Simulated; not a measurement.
# GdNbO3: what a guessed cell relaxes into, part 2 of 3

The task: take a trial cell of GdNbO3 to zero force and stress.

DFT PBE, scalar-relativistic, plane waves, PAW.

## 4. Final relaxation

The end of the coarse run is made exact in the group found at a tolerance of 0.06 Å and reduced to its primitive cell.

Input file input.yaml:

```yaml
crystal:
  lattice:
    - [4.0428535323, 0.0, 0.0]
    - [0.0, 4.0428535323, 0.0]
    - [0.0, 0.0, 4.0428535323]
  atoms:
    - { symbol: Gd, position: [0.5, 0.5, 0.5], spin: 7.17 }
    - { symbol: Nb, position: [0.0, 0.0, 0.0], spin: -0.18 }
    - { symbol: O, position: [0.5, 0.0, 0.0] }
    - { symbol: O, position: [0.0, 0.5, 0.0] }
    - { symbol: O, position: [0.0, 0.0, 0.5] }
basis:
  ecutwfc: 420
kpoints:
  mp_grid: { grid: [10, 10, 10] }
hamiltonian:
  xc: pbe
scf:
  occupations: { method: gaussian, width: 0.1 }
output:
  forces: true
  stress: true
  eigenvalues: true
  populations: true
  write_density: true
  write_potential: true
  elf: true
  volumetric_format: npy
magnetization:
  spin_polarized: true
relax:
  adjacent_minimum: "off"
  f_tol: 0.01
  max_steps: 80
  cell: { stress_tol: 0.05 }
```

Started as:

```console
dft run input.yaml --threads 1 --pin off --max-ram 2560MiB --backend cpu --events-out ev --progress --plain --runs-dir out
```

What it wrote:

```text
Warning: RAYON_NUM_THREADS=1 ignored (pool sized by the plan → 1); use --threads N
Gd: projections on atomic orbitals take those of the free atom [Kr 4d10] 4f7 5s2 5p6 5d1 6s2, of charge +0.00 (hamiltonian.pseudopotentials.projection_atoms); the dataset's partial waves leave at most 2.5e-4 of an orbital's norm unspanned inside its sphere
Engine: dft, x86_64-unknown-linux-gnu
Pseudopotentials: kind: paw
Pseudopotential: Gd, paw, valence charge 18, recommended cutoff 420 eV (normal), Gd.paw
Pseudopotential: Nb, paw, valence charge 13, recommended cutoff 420 eV (normal), Nb.paw
Pseudopotential: O, paw, valence charge 6, recommended cutoff 420 eV (normal), O.paw
Functional definition: PBE
  parameter kappa = 0.804
  parameter beta = 0.06672455060314922
  exchange = pbe_x(kappa = kappa, mu = beta*pi^2/3)
  correlation = pbe_c(beta = beta)
Crystal: 5 atoms, lattice volume = 66.079 Å³
Basis set: ecut = 420 eV, 1309 PW (Γ), exchange–correlation on 60×60×60 points (8 copies of the dense FFT grid, shifted against one another)
Bands: 34, of which v1, the nominal top of the filled ones, is band 25 counted from 1 (24 counted from 0)
Symmetry: 48 space group operations
Space group: Pm-3m (ITA 221), of the structure as read, at distance tolerance 4.0e-5 Å
Magnetic group: BNS 221.92 (UNI 1594), of the structure as read, at distance tolerance 4.0e-5 Å
k-points: 56 of 1000
Non-local potential: Gd, projectors of the file, l = 0: 3, l = 1: 2, l = 2: 2, l = 3: 3
Non-local potential: Nb, projectors of the file, l = 0: 3, l = 1: 2, l = 2: 2, l = 3: 1
Non-local potential: O, projectors of the file, l = 0: 2, l = 1: 2, l = 2: 1
PAW form: soft (Blöchl's): semilocal exchange-correlation on the pseudo side does not see the compensation charge
PAW one-centre angular grid: Gd, 590 points (default); XC on 64 Gauss nodes
PAW one-centre angular grid: Nb, 590 points (default); XC on 64 Gauss nodes
PAW one-centre angular grid: O, 110 points (default); XC on 64 Gauss nodes
Initial density: superposition of atomic densities (chi_scale 0.1, normalization cell, long waves kept (reshape's long-wave potential 0.00 eV rms))
Starting moments: Σ|m| = 7.35 μB on 2 of 5 sites
Initial wavefunctions: pseudopotential atomic-orbital guess
Functional: x = pbe(κ = 0.804, μ = 0.2195149727645171), c = pbe(β = 0.06672455060314922)
SCF iter   1: F=—  HF=-15592.979083 eV  |F-HF|=—  |Δ(HF+E_count)|=         —  Δρ=4.91e-2 (↑4.90e-2 ↓4.91e-2)  dr2=9.76e0  dr2_m=1.35e-2  M=6.736 μB ∫|m|=7.027 μB  β_m=0.30  ethr=3.10e-3  ⟨swp⟩=5.5  Hψ=15363  notcnv=0
Mixer restart at iter 1: flushing history
preconditioner: auto → Kerker (q_TF=auto, 2.596 Å⁻¹)  [metal: Δε(μ)=0.008 eV  Ē_g=11.471 eV  σ=0.100 eV  W_gap=0.04  n_scr=18 (ndim 8)  ℏωp=28.5 eV  f_vac=0.000  D(μ)=10.23/eV (n_scr^D=170)]
spin=Collinear: Kerker preconditioning applied to the charge; magnetization (m = ρ↑ − ρ↓) channel mixes plain (no charge-response kernel on spin).
SCF iter   2: F=—  HF=-15592.702352 eV  |F-HF|=—  |Δ(HF+E_count)|=   2.77e-1  Δρ=2.98e-2 (↑2.66e-2 ↓2.98e-2)  dr2=3.47e0  dr2_m=1.00e-2  M=6.674 μB ∫|m|=6.932 μB  β_m=0.43  ethr=3.10e-3  ⟨swp⟩=3.0  Hψ=8258  notcnv=0  defer=155
SCF iter   3: F=—  HF=-15592.411894 eV  |F-HF|=—  |Δ(HF+E_count)|=   2.90e-1  Δρ=1.59e-2 (↑1.06e-2 ↓1.59e-2)  dr2=7.57e-1  dr2_m=9.62e-3  M=6.548 μB ∫|m|=6.772 μB  β_m=0.53  ethr=3.10e-3  ⟨swp⟩=3.3  Hψ=7050  notcnv=0  defer=168
SCF iter   4: F=—  HF=-15592.213021 eV  |F-HF|=—  |Δ(HF+E_count)|=   1.99e-1  Δρ=4.81e-3 (↑4.81e-3 ↓4.74e-3)  dr2=4.53e-2  dr2_m=1.29e-3  M=6.453 μB ∫|m|=6.625 μB  β_m=0.77  ethr=1.54e-3  ⟨swp⟩=3.1  Hψ=8486  notcnv=0  defer=164
SCF iter   5: F=—  HF=-15592.314952 eV  |F-HF|=—  |Δ(HF+E_count)|=         —  Δρ=3.65e-3 (↑2.69e-3 ↓3.65e-3)  dr2=2.12e-2  dr2_m=1.88e-3  M=6.495 μB ∫|m|=6.634 μB  β_m=0.77  ethr=9.24e-5  ⟨swp⟩=2.2  Hψ=7957  notcnv=0  defer=174
Mixer restart at iter 5: flushing history
SCF iter   6: F=—  HF=-15592.321563 eV  |F-HF|=—  |Δ(HF+E_count)|=   6.61e-3  Δρ=3.48e-3 (↑1.54e-3 ↓3.48e-3)  dr2=1.46e-2  dr2_m=1.20e-3  M=6.527 μB ∫|m|=6.654 μB  β_m=0.88  ethr=4.32e-5  ⟨swp⟩=2.0  Hψ=6766  notcnv=0  defer=175
SCF iter   7: F=—  HF=-15592.329706 eV  |F-HF|=—  |Δ(HF+E_count)|=   8.14e-3  Δρ=1.92e-3 (↑1.16e-3 ↓1.92e-3)  dr2=4.16e-3  dr2_m=9.60e-4  M=6.549 μB ∫|m|=6.668 μB  β_m=0.59  ethr=2.99e-5  ⟨swp⟩=2.0  Hψ=6690  notcnv=0  defer=175
SCF iter   8: F=—  HF=-15592.330657 eV  |F-HF|=—  |Δ(HF+E_count)|=   9.50e-4  Δρ=1.27e-3 (↑4.87e-4 ↓1.27e-3)  dr2=2.37e-3  dr2_m=1.47e-4  M=6.590 μB ∫|m|=6.693 μB  β_m=0.77  ethr=8.48e-6  ⟨swp⟩=2.1  Hψ=7460  notcnv=0  defer=171
SCF iter   9: F=—  HF=-15592.330798 eV  |F-HF|=—  |Δ(HF+E_count)|=   1.42e-4  Δρ=5.80e-4 (↑5.80e-4 ↓5.79e-4)  dr2=5.84e-4  dr2_m=2.82e-5  M=6.612 μB ∫|m|=6.702 μB  β_m=0.78  ethr=4.83e-6  ⟨swp⟩=2.0  Hψ=6919  notcnv=0  defer=172
SCF iter  10: F=—  HF=-15592.330938 eV  |F-HF|=—  |Δ(HF+E_count)|=   1.40e-4  Δρ=2.43e-4 (↑2.43e-4 ↓1.99e-4)  dr2=7.63e-5  dr2_m=4.73e-6  M=6.608 μB ∫|m|=6.698 μB  β_m=0.89  ethr=1.19e-6  ⟨swp⟩=2.2  Hψ=5996  notcnv=0  defer=172
SCF iter  11: F=—  HF=-15592.332307 eV  |F-HF|=—  |Δ(HF+E_count)|=   1.37e-3  Δρ=7.66e-5 (↑6.33e-5 ↓7.66e-5)  dr2=6.93e-6  dr2_m=1.42e-6  M=6.609 μB ∫|m|=6.698 μB  β_m=0.95  ethr=1.56e-7  ⟨swp⟩=2.0  Hψ=6583  notcnv=0  defer=172
SCF iter  12: F=—  HF=-15592.332311 eV  |F-HF|=—  |Δ(HF+E_count)|=   3.15e-6  Δρ=1.91e-5 (↑1.54e-5 ↓1.91e-5)  dr2=1.09e-6  dr2_m=1.98e-8  M=6.611 μB ∫|m|=6.698 μB  β_m=0.97  ethr=1.41e-8  ⟨swp⟩=2.0  Hψ=6595  notcnv=0  defer=172
SCF iter  13: F=—  HF=-15592.332311 eV  |F-HF|=—  |Δ(HF+E_count)|=   1.25e-7  Δρ=4.89e-6 (↑4.81e-6 ↓4.89e-6)  dr2=9.10e-8  dr2_m=1.83e-9  M=6.611 μB ∫|m|=6.698 μB  β_m=0.99  ethr=2.23e-9  ⟨swp⟩=2.1  Hψ=5883  notcnv=0  defer=172
SCF iter  14: F=—  HF=-15592.332311 eV  |F-HF|=—  |Δ(HF+E_count)|=   3.34e-8  Δρ=2.06e-6 (↑1.13e-6 ↓2.06e-6)  dr2=5.24e-9  dr2_m=6.39e-10  M=6.611 μB ∫|m|=6.698 μB  β_m=0.99  ethr=1.86e-10  ⟨swp⟩=2.1  Hψ=5434  notcnv=0  defer=172
iter 15 did not close the SCF: its close was put off until two iterations running show no level that it waits for move by more than its bar (scf_convergence_deferred on its scf_iter line)
SCF iter  15: F=-15592.332311 eV  HF=-15592.332311 eV  |F-HF|=4.70e-8  |Δ(HF+E_count)|=   7.57e-9  Δρ=7.72e-6 (↑9.68e-7 ↓7.72e-6)  dr2=4.55e-8  dr2_m=9.23e-9  M=6.611 μB ∫|m|=6.698 μB  β_m=1.00  ethr=1.07e-11  ⟨swp⟩=10.8  Hψ=24043  notcnv=0
iter 16 did not close the SCF: its close was put off until two iterations running show no level that it waits for move by more than its bar (scf_convergence_deferred on its scf_iter line)
SCF iter  16: F=-15592.332311 eV  HF=-15592.332311 eV  |F-HF|=5.73e-9  |Δ(HF+E_count)|=   1.28e-9  Δρ=2.60e-6 (↑3.08e-7 ↓2.60e-6)  dr2=5.29e-9  dr2_m=9.24e-10  M=6.611 μB ∫|m|=6.698 μB  β_m=1.00  ethr=1.07e-11  ⟨swp⟩=5.5  Hψ=18565  notcnv=0
SCF iter  17: F=-15592.332311 eV  HF=-15592.332311 eV  |F-HF|=1.03e-9  |Δ(HF+E_count)|=  1.76e-10  Δρ=1.08e-6 (↑1.40e-7 ↓1.08e-6)  dr2=1.02e-9  dr2_m=1.66e-10  M=6.611 μB ∫|m|=6.698 μB  ethr=1.07e-11  ⟨swp⟩=5.0  Hψ=17452  notcnv=0
SCF 1 converged in 17 iterations: F = -15592.332311 eV  dr2 = 1.02e-9
relax step   1: F+E_penalty+E_count = -15592.33231069 eV  Δ(F+E_penalty+E_count) = +0.000e0 eV  max|allowed force component| = 8.809e-30 eV/Å  Δτ_max = 0.0000 Å  P = -0.250 GPa  Ω = 66.079 Å³  (17 SCF iters, dr2 threshold 1.00e-7 eV, accepted)
[... 17 lines left out ...]
relax step   2: F+E_penalty+E_count = -15592.33276541 eV  Δ(F+E_penalty+E_count) = -4.547e-4 eV  max|allowed force component| = 5.366e-30 eV/Å  Δτ_max = 0.0000 Å  P = +0.063 GPa  Ω = 65.967 Å³  energy of the carried Pulay correction = +3.896e-4 eV  (9 SCF iters, dr2 threshold 1.57e-7 eV, accepted)
[... 13 lines left out ...]
relax step   3: F+E_penalty+E_count = -15592.33269136 eV  Δ(F+E_penalty+E_count) = +7.405e-5 eV  max|allowed force component| = 1.269e-29 eV/Å  Δτ_max = 0.0000 Å  P = +0.001 GPa  Ω = 65.990 Å³  energy of the carried Pulay correction = +3.109e-4 eV  (8 SCF iters, dr2 threshold 1.00e-8 eV, accepted)
[... 14 lines left out ...]
relax step   4: F+E_penalty+E_count = -15592.33235129 eV  Δ(F+E_penalty+E_count) = +3.401e-4 eV  max|allowed force component| = 6.892e-30 eV/Å  Δτ_max = 0.0000 Å  P = -0.008 GPa  Ω = 65.990 Å³  stress off target by 7.50e-3 GPa  SCF on the basis re-selected at this cell (its energy is not comparable with the rows above)  (9 SCF iters)
basis re-selected at this cell: Δ(F+E_penalty+E_count) = +3.401e-4 eV, ΔP = -0.008 GPa vs the last step (what re-selecting the basis moved, of the pressure what is left beyond the Pulay correction that the steps carried, after the strain that the cell walked since its last selection, with what the two solves' SCF thresholds leave and, on support functions, any second-order correction that the steps lacked; it is no measure of the basis error at this ecutwfc). This SCF's stress stands 7.50e-3 GPa from its target on what of the cell is left free (relax.cell.stress_tol is 5.00e-2 GPa) and its largest allowed force component is 6.89e-30 eV/Å (relax.f_tol is 1.00e-2 eV/Å): within both
SCF converged after 9 iterations
Magnetization: 6.6120 μB (27.8060 up, 21.1940 down)
Absolute magnetization: 6.6988 μB (∫|ρ↑−ρ↓|, with the PAW one-centre terms)
Spin contamination: 0.1180 ħ² per cell (⟨S²⟩ above its minimum at these occupations)
Per-site moments (μB) at R_I (Å): [(6.539386812875284, 1.1786943001285328), (-0.0005857398371464062, 0.833462732566817), (-0.012780727773910585, 0.833462732566817), (-0.012780727773910759, 0.833462732566817), (-0.01278072777391028, 0.833462732566817)]
Free energy (F): -15592.332351 eV
Harris-Foulkes:  -15592.332351 eV  (|F-HF|=1.09e-11)
Internal energy: -15592.307169 eV  (E = F + TS)
E sigma→0 (E₀):  -15592.319760 eV
Entropy (-TS):   -0.025183 eV (-5.037 meV/atom)
Fermi energy:    15.782495 eV
--- Per-component energies (eV) ---
  E_band       = -33.987196
  E_kinetic    = 1313.369902
  E_local      = -3479.508576  (includes V_loc(G=0)·N_el)
  E_nonlocal   = 574.787183
  E_hartree    = 1316.926524
  E_xc         = -626.020616
  E_vxc        = -743.253776  (∫ρ·V_xc dr)
  E_paw        = -10008.338220  (= ΣΔE_a)
  E_vpaw       = -333.242142  (= ΣTr[D̂ρ^β])
  E_aug_tail   = 0.007285  (compensation charges beyond the density's cutoff)
  E_ewald      = -4683.530651
  E_smearing   = -0.025183  (= −TS)
  E_closure    = 0.000000  (closes the sum)
  Σ components = -15592.332351   (vs F -15592.332351, Δ=0.00e0)
--- Forces (eV/Å), atoms counted from 1 ---
  atom   1  Gd     0.00000000    -0.00000000     0.00000000
  atom   2  Nb     0.00000000     0.00000000    -0.00000000
  atom   3  O     -0.00000000     0.00000000    -0.00000000
  atom   4  O      0.00000000     0.00000000    -0.00000000
  atom   5  O     -0.00000000     0.00000000    -0.00000000
  max |Σ_I F_I| component: 7.61e-30 eV/Å
--- Stress (GPa, compression-positive) ---
       -0.007500      -0.000000       0.000000
       -0.000000      -0.007500      -0.000000
        0.000000      -0.000000      -0.007500
  P = ⅓ Tr σ = -0.0075 GPa (-0.075 kbar)
--- Band table (eV; the first three rows and the last of 112) ---
  k-point 0 ↑: bands = ["-40.8683", "-30.2687", "-17.1130", "-17.1130", "-17.1130", "-7.8645", "-7.8645", "-7.8645", "-5.4301", "-4.8478", "-4.8478", "9.3211", "9.3211", "9.3211", "10.1380", "10.1380", "10.1380", "11.1641", "11.1641", "11.1641", "11.3332", "11.3332", "11.3332", "11.5850", "11.5850", "11.5850", "11.6291", "14.1293", "14.1293", "14.1293", "15.2720", "15.2720", "15.7317", "18.4707"]
[... 3 lines left out ...]
--- Relaxed structure (3 steps of the walk, 3 accepted, 1 SCFs on fresh bases) ---
  F+E_penalty+E_count = -15592.33235129 eV   max|allowed force component| = 6.892e-30 eV/Å   (the final SCF, on the basis selected at the relaxed cell)
  cell:  # Å, volume = 65.9898 Å³
    - [4.041031430626992, 8.024708101613482e-35, -4.81482486096809e-35]
    - [8.024708101613482e-35, 4.041031430626992, 4.012354050806741e-36]
    - [-4.81482486096809e-35, 4.012354050806741e-36, 4.041031430626992]
  atoms:
    - { symbol: Gd, position: [0.5, 0.5, 0.5] }
    - { symbol: Nb, position: [-7.443419638602092e-38, 1.5507124251318785e-38, 1.5507124249310425e-38] }
    - { symbol: O, position: [0.5, -3.49998538786573e-48, -1.550712424542837e-38] }
    - { symbol: O, position: [-7.44341964009166e-38, 0.5, -1.5507124245880485e-38] }
    - { symbol: O, position: [-4.3419947907077053e-38, 1.5507124249852046e-38, 0.5] }
--- Löwdin populations: 5 sites ---
  site symbol       q [e]    m [muB]
     0     Gd     16.9743     6.6598
     1     Nb     11.9696    -0.0004
     2      O      6.6322    -0.0130
     3      O      6.6322    -0.0130
     4      O      6.6322    -0.0130
  spilling = 0.003253 (of n_electrons = 49.000000)
```

It took 3.4 min on 1 thread of AMD EPYC (Zen 3), shared host; peak memory 0.54 GiB.

Step by step:

| step | E - E(step 1) (eV/cell) | largest force component (eV/Å) | pressure (GPa) | volume (Å³) |
| --- | --- | --- | --- | --- |
| 1 | 0.0000 | 0.0000 | -0.25 | 66.08 |
| 2 | -0.0005 | 0.0000 | 0.06 | 65.97 |
| 3 | -0.0004 | 0.0000 | 0.00 | 65.99 |
| 4 | 0.0000 | 0.0000 | -0.01 | 65.99 |

Step 1 is the start. Step 4 repeats the geometry before it on a plane-wave basis chosen anew for that cell, so its energy need not be comparable with the rows above.

|  | before | after | change |
| --- | --- | --- | --- |
| a (Å) | 4.043 | 4.041 | 0.0 % |
| b (Å) | 4.043 | 4.041 | 0.0 % |
| c (Å) | 4.043 | 4.041 | 0.0 % |
| volume (Å³/atom) | 13.22 | 13.20 | -0.1 % |
| shortest distance (Å) | 2.021 | 2.021 | 0.0 % |
| space group (0.01 Å) | Pm-3m | Pm-3m | same |

The run keeps the 48 symmetry operations of the start, so it could not have lowered the symmetry.

By site:

```
atom  moment in the atom's sphere (μB)  Löwdin electrons
 Gd1                              6.54             16.97
 Nb2                              0.00             11.97
  O3                             -0.01              6.63
  O4                             -0.01              6.63
  O5                             -0.01              6.63
```

The Löwdin counts miss 0.16 of the 49 electrons, which the atomic orbitals do not span, so they are no charges.

Density in a lattice plane of the grid's cell (edges 4.04 and 4.04 Å, at 0.000 of the third edge), which holds Nb and O.

Ten even steps from ' ' (0.04 e/Å³) to '@' (7.51 e/Å³):
```
******++--..  ....--**%%%%%%**--....  ..--++****
****++--::..    ..::--++++++--::..    ..::--++**
====--::..        ....::::::....        ..::--==
::......                                  ......
..                                              
....                                          ..
::::....                                  ....::
**++--::..                              ..::--++
%%%%++--..                              ..--++%%
@@@@**--..                              ..--**@@
%%%%++--..                              ..--++%%
**++--::..                              ..::--++
::::....                                  ....::
....                                          ..
..                                              
::......                                  ......
====--::..        ....::::::....        ..::--==
****++--::..    ..::--++++++--::..    ..::--++**
******++--..  ....--**%%%%%%**--....  ..--++****
++****++--......::==##@@@@@@##==::......--++****
```
Columns run along the first of these edges and rows up along the second, over one cell in 24 and 20 even steps from the bottom left corner. Atoms in the plane (fractional): Nb at (1.00, 0.00), O at (0.50, 1.00), O at (1.00, 0.50).

ELF in the same plane.

Values, 12 rows by 12 columns:
```
0.55 0.74 0.59 0.20 0.72 0.78 0.66 0.78 0.72 0.20 0.59 0.74
0.63 0.59 0.33 0.14 0.51 0.76 0.79 0.76 0.51 0.14 0.33 0.59
0.23 0.20 0.14 0.10 0.20 0.45 0.55 0.45 0.20 0.10 0.14 0.20
0.78 0.72 0.51 0.20 0.07 0.10 0.14 0.10 0.07 0.20 0.51 0.72
0.65 0.78 0.76 0.45 0.10 0.04 0.04 0.04 0.10 0.45 0.76 0.78
0.28 0.66 0.79 0.55 0.14 0.04 0.03 0.04 0.14 0.55 0.79 0.66
0.65 0.78 0.76 0.45 0.10 0.04 0.04 0.04 0.10 0.45 0.76 0.78
0.78 0.72 0.51 0.20 0.07 0.10 0.14 0.10 0.07 0.20 0.51 0.72
0.23 0.20 0.14 0.10 0.20 0.45 0.55 0.45 0.20 0.10 0.14 0.20
0.63 0.59 0.33 0.14 0.51 0.76 0.79 0.76 0.51 0.14 0.33 0.59
0.55 0.74 0.59 0.20 0.72 0.78 0.66 0.78 0.72 0.20 0.59 0.74
0.05 0.55 0.63 0.23 0.78 0.65 0.28 0.65 0.78 0.23 0.63 0.55
```
Columns run along the first of these edges and rows up along the second, over one cell in 12 and 12 even steps from the bottom left corner. Atoms in the plane (fractional): Nb at (1.00, 0.00), O at (0.50, 1.00), O at (1.00, 0.50).

Both are smooth fields of the valence electrons: close to the nuclei they are not physical.

Spin density (up less down) in a lattice plane of the grid's cell (edges 4.04 and 4.04 Å, at 0.000 of the third edge), which holds Nb and O.

Ten even steps from ' ' (-0.02 e/Å³) to '@' (0.01 e/Å³):
```
####################++..  ..++##################
##################**++::..::++**################
####################**++++++**##################
################################################
##################%%%%%%%%%%%%%%################
##############%%%%%%%%%%%%%%%%%%%%%%############
%%############%%%%%%%%@@@@@@%%%%%%%%############
##******####%%%%%%@@@@@@@@@@@@@@%%%%%%####******
==--::==**##%%%%%%@@@@@@@@@@@@@@%%%%%%##**==::--
..    --++##%%%%%%@@@@@@@@@@@@@@%%%%%%##++--    
==--::==**##%%%%%%@@@@@@@@@@@@@@%%%%%%##**==::--
##******####%%%%%%@@@@@@@@@@@@@@%%%%%%####******
%%############%%%%%%%%@@@@@@%%%%%%%%############
##############%%%%%%%%%%%%%%%%%%%%%%############
##################%%%%%%%%%%%%%%################
################################################
####################**++++++**##################
##################**++::..::++**################
####################++..  ..++##################
################%%%%##--..--##%%%%##############
```
Columns run along the first of these edges and rows up along the second, over one cell in 24 and 20 even steps from the bottom left corner. Atoms in the plane (fractional): Nb at (1.00, 0.00), O at (0.50, 1.00), O at (1.00, 0.50).

The highest ELF values outside the cores: 0.83 in the shell around O, 0.6 Å from O.

(Part 2 of 3 ends here.)
